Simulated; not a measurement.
# H₄SSiSn: inputs that go wrong

Aim: try 3 inputs for H₄SSiSn as typed, read how each ends, and find what has to change.

Program: an electronic-structure code, Gaussian basis. Level of theory: the settings change from run to run. These are calculated values, not measurements.

**1. The geometry**

The geometry comes from an earlier relaxation with PBE0-D4 in a triple-zeta def2 set; it is a stationary point, not always the lowest conformer. Sn takes a core potential in def2 sets; no spin-orbit term is included.

SMILES `[SiH2]1[S][SnH2]1`, 7 atoms, charge 0, spin multiplicity 1.

Atoms are counted from 1 here; the program's logs count them from 0.

Bond lengths: Si1–S2 2.114 Å, Si1–Sn3 2.473 Å, Si1–H4 1.483 Å, Si1–H5 1.483 Å, S2–Sn3 2.498 Å, Sn3–H6 1.701 Å, Sn3–H7 1.701 Å. Angles: S2–Si1–Sn3 65.4°, S2–Si1–H4 117.7°, S2–Si1–H5 117.7°, Sn3–Si1–H4 119.3°, Sn3–Si1–H5 119.3°, H4–Si1–H5 110.9°, Si1–S2–Sn3 64.2°, Si1–Sn3–S2 50.3°, Si1–Sn3–H6 124.0°, Si1–Sn3–H7 123.9°, S2–Sn3–H6 108.9°, S2–Sn3–H7 108.8°, H6–Sn3–H7 111.9°.

**2. Attempt 1**

Input file in.yaml:

```yaml
crystal:
  periodic: [false, false, false]
  atoms:
    - {symbol: Si, position_ang: [-0.944552, -0.064262, -0.830691]}
    - {symbol: S, position_ang: [-0.249666, -1.764577, 0.216427]}
    - {symbol: Sn, position_ang: [0.937409, 0.376640, 0.711363]}
    - {symbol: H, position_ang: [-2.294781, 0.447927, -0.493084]}
    - {symbol: H, position_ang: [-0.710411, -0.013281, -2.294233]}
    - {symbol: D, position_ang: [0.748771, 0.740796, 2.361730]}
    - {symbol: H, position_ang: [2.574528, 0.208857, 0.282890]}
basis:
  gaussian: {orbitals: def2-TZVPP, nuclear_model: gaussian}
hamiltonian: {xc: {name: r2SCAN}}
output: {forces: true}
```

Launch:

```bash
> dft run in.yaml --threads 2 --pin off --events-out ev --progress --plain --max-ram 4352MiB
```

What it wrote:

```text
Error: YAML parse error: error: line 9 column 16: `D` is not an element symbol (H … Og, case-exact)
  --> <input>:9:16
   |
 7 |     - {symbol: H, position_ang: [-2.294781, 0.447927, -0.493084]}
 8 |     - {symbol: H, position_ang: [-0.710411, -0.013281, -2.294233]}
 9 |     - {symbol: D, position_ang: [0.748771, 0.740796, 2.361730]}
   |                ^ `D` is not an element symbol (H … Og, case-exact)
10 |     - {symbol: H, position_ang: [2.574528, 0.208857, 0.282890]}
11 | basis:
   |
```

Run time: 0.05 s. Hardware: 2 threads of Arm Neoverse V1, shared host.

What is wrong: The program refused the input. An element symbol is wrong. To mend it, correct the symbol.

**3. Attempt 2**

Input file in.yaml:

```yaml
crystal:
  periodic: [false, false, false]
  atoms:
    - {symbol: Si, position_ang: [-2.078015, -0.141376, -1.827521]}
    - {symbol: S, position_ang: [-0.549265, -3.882070, 0.476139]}
    - {symbol: Sn, position_ang: [2.062300, 0.828608, 1.564998]}
    - {symbol: H, position_ang: [-5.048517, 0.985439, -1.084785]}
    - {symbol: H, position_ang: [-1.562904, -0.029219, -5.047312]}
    - {symbol: H, position_ang: [1.647296, 1.629752, 5.195806]}
    - {symbol: H, position_ang: [5.663962, 0.459486, 0.622357]}
basis:
  gaussian: {orbitals: def2-mTZVP}
hamiltonian: {xc: {name: wPBEh}, pseudopotentials: {relativity: none}}
output: {forces: true}
```

Launched as before.

What it wrote:

```text
Functional definition: wPBEh
  name "wPBEh"
  cite "Heyd, Scuseria & Ernzerhof, J. Chem. Phys. 118, 8207 (2003) doi:10.1063/1.1564060"
  cite "Krukau, Vydrov, Izmaylov & Scuseria, J. Chem. Phys. 125, 224106 (2006) doi:10.1063/1.2404663"
  cite "Heyd & Scuseria, J. Chem. Phys. 120, 7274 (2004) doi:10.1063/1.1668634"
  cite "Ernzerhof & Perdew, J. Chem. Phys. 109, 3313 (1998) doi:10.1063/1.476928"
  cite "Perdew, Burke & Ernzerhof, Phys. Rev. Lett. 77, 3865 (1996) doi:10.1103/PhysRevLett.77.3865"
  parent pbe
  parameter a = 0.25
  parameter omega = 0.11/bohr
  exchange = wpbe_x - a*pbe_x_sr(omega) + a*exact_x_sr(omega)
  correlation = pbe_c
951 factors; integrals over basis functions are off by at most 3.8e-4 eV
107 factors; integrals over basis functions are off by at most 2.3e-6 eV
mean field evaluation 1: about -24553.3299 eV, gradient 5.1e1 eV
mean field evaluation 2: about -24256.0535 eV, gradient 1.1e2 eV
mean field evaluation 4: about -24436.4280 eV, gradient 8.4e1 eV
mean field evaluation 8: about -24580.8036 eV, gradient 3.9e0 eV
mean field evaluation 16: about -24581.6349 eV, gradient 7.7e-2 eV
mean field evaluation 32: about -24581.6740 eV, gradient 2.5e-4 eV
mean field evaluation 64: about -24581.6429 eV, gradient 2.7e-1 eV
mean field evaluation 96: about -24581.6363 eV, gradient 6.7e-1 eV
mean field evaluation 128: about -24577.5508 eV, gradient 1.6e1 eV
mean field evaluation 160: about -24581.6675 eV, gradient 5.6e-1 eV
mean field evaluation 192: about -24563.4069 eV, gradient 3.6e1 eV
mean field evaluation 224: about -24581.6431 eV, gradient 2.8e-1 eV
mean field evaluation 256: about -24581.6581 eV, gradient 8.9e-1 eV
mean field evaluation 288: about -24579.8525 eV, gradient 6.5e0 eV
mean field -24581.67395788 eV, -903.3598558950 hartree, gradient 1.9e-6 eV, S^2 0.000000; 20 other end points of the search recorded, 0 dependent functions left out
the calculation of the forces begins
reference -24581.67402948 eV, -903.3598585262 hartree; 28, 28 occupied and 64, 64 virtual orbitals, 951 factors
Total energy: -24581.67402948 eV, -903.3598585262 hartree
Atom 0 at    -2.078015    -0.141376    -1.827521 Å, force    -0.887283     0.371022    -0.917010 eV/Å
Atom 1 at    -0.549265    -3.882070     0.476139 Å, force    -0.015678     0.250617    -0.079589 eV/Å
Atom 2 at     2.062300     0.828608     1.564998 Å, force     0.790492     0.020099     0.722504 eV/Å
Atom 3 at    -5.048517     0.985439    -1.084785 Å, force     1.242252    -0.477073    -0.359491 eV/Å
Atom 4 at    -1.562904    -0.029219    -5.047312 Å, force    -0.272673    -0.044027     1.382510 eV/Å
Atom 5 at     1.647296     1.629752     5.195806 Å, force     0.139207    -0.227970    -1.028594 eV/Å
Atom 6 at     5.663962     0.459486     0.622357 Å, force    -0.996318     0.107332     0.279669 eV/Å
Dipole moment:     0.147721     0.685687    -0.026732 e Å
```

Run time: 26 s. Hardware: 2 threads of Arm Neoverse V1, shared host.

Diagnosis: It ended without an error, which proves nothing about the input. The geometry is stretched to more than twice its size. The shortest distance is 3.26 Å (Si1–H5), against 1.48 Å in the relaxed molecule. Its energy is no property of the relaxed molecule. Cure: use the relaxed coordinates.

**4. Attempt 3**

Input file in.yaml:

```yaml
crystal:
  periodic: [false, false, false]
  atoms:
    - {symbol: Si, position_ang: [-0.868988, -0.059121, -0.764236]}
    - {symbol: S, position_ang: [-0.229692, -1.623411, 0.199113]}
    - {symbol: Sn, position_ang: [0.862417, 0.346509, 0.654454]}
    - {symbol: H, position_ang: [-2.111198, 0.412093, -0.453637]}
    - {symbol: H, position_ang: [-0.653578, -0.012219, -2.110694]}
    - {symbol: H, position_ang: [0.688869, 0.681532, 2.172792]}
    - {symbol: H, position_ang: [2.368566, 0.192149, 0.260259]}
basis:
  gaussian: {orbitals: def2-mTZVP}
hamiltonian: {xc: {name: PBE1PBE}}
output: {forces: true}
```

The command is unchanged.

What it wrote:

```text
Error: YAML parse error: error: line 13 column 19: hamiltonian.xc: no functional is named "PBE1PBE"; the names, which are not case-sensitive, are SVWN5, SPW92, PBE, PBE0, PBEsol, revPBE, revPBE0, RPBE, rPW86-PBE, HSE06, wPBEh, LC-wPBE, HISS, HF, BLYP, B3LYP, B3LYP5, BHLYP, CAM-B3LYP, r2SCAN, r2SCANh, r2SCAN0, r2SCAN50, B97, wB97, wB97X, wB97X-V, B97M-V, wB97M-V, B2PLYP, B2GP-PLYP, PBE0-DH, PBE-QIDH
  --> <input>:13:19
   |
11 | basis:
12 |   gaussian: {orbitals: def2-mTZVP}
13 | hamiltonian: {xc: {name: PBE1PBE}}
   |                   ^ hamiltonian.xc: no functional is named "PBE1PBE"; the names, which are not case-sensitive, are SVWN5, SPW92, PBE, PBE0, PBEsol, revPBE, revPBE0, RPBE, rPW86-PBE, HSE06, wPBEh, LC-wPBE, HISS, HF, BLYP, B3LYP, B3LYP5, BHLYP, CAM-B3LYP, r2SCAN, r2SCANh, r2SCAN0, r2SCAN50, B97, wB97, wB97X, wB97X-V, B97M-V, wB97M-V, B2PLYP, B2GP-PLYP, PBE0-DH, PBE-QIDH
14 | output: {forces: true}
   |
```

Run time: 0.05 s. Hardware: 2 threads of Arm Neoverse V1, shared host.

Diagnosis: Refused before any calculation. The method's name isn't one that the program takes here. Its coordinates are also moved off the relaxed structure. Cure: name a functional that the program knows.

**5. How the tries ended**

| attempt | level | ended | cause | time |
| --- | --- | --- | --- | --- |
| 1 | r2SCAN/def2-TZVPP | refused | an element symbol is wrong | 0.05 s |
| 2 | wPBEh/def2-mTZVP | converged | the geometry is stretched to more than twice its size | 26 s |
| 3 | PBE1PBE/def2-mTZVP | refused | the method's name isn't one that the program takes here | 0.05 s |

**Reading.** 2 refused, 1 converged. A refusal costs next to no computing time. The dangerous case is the input that converges on a wrong geometry, charge, spin, basis or grid: often only a look at the input shows it.
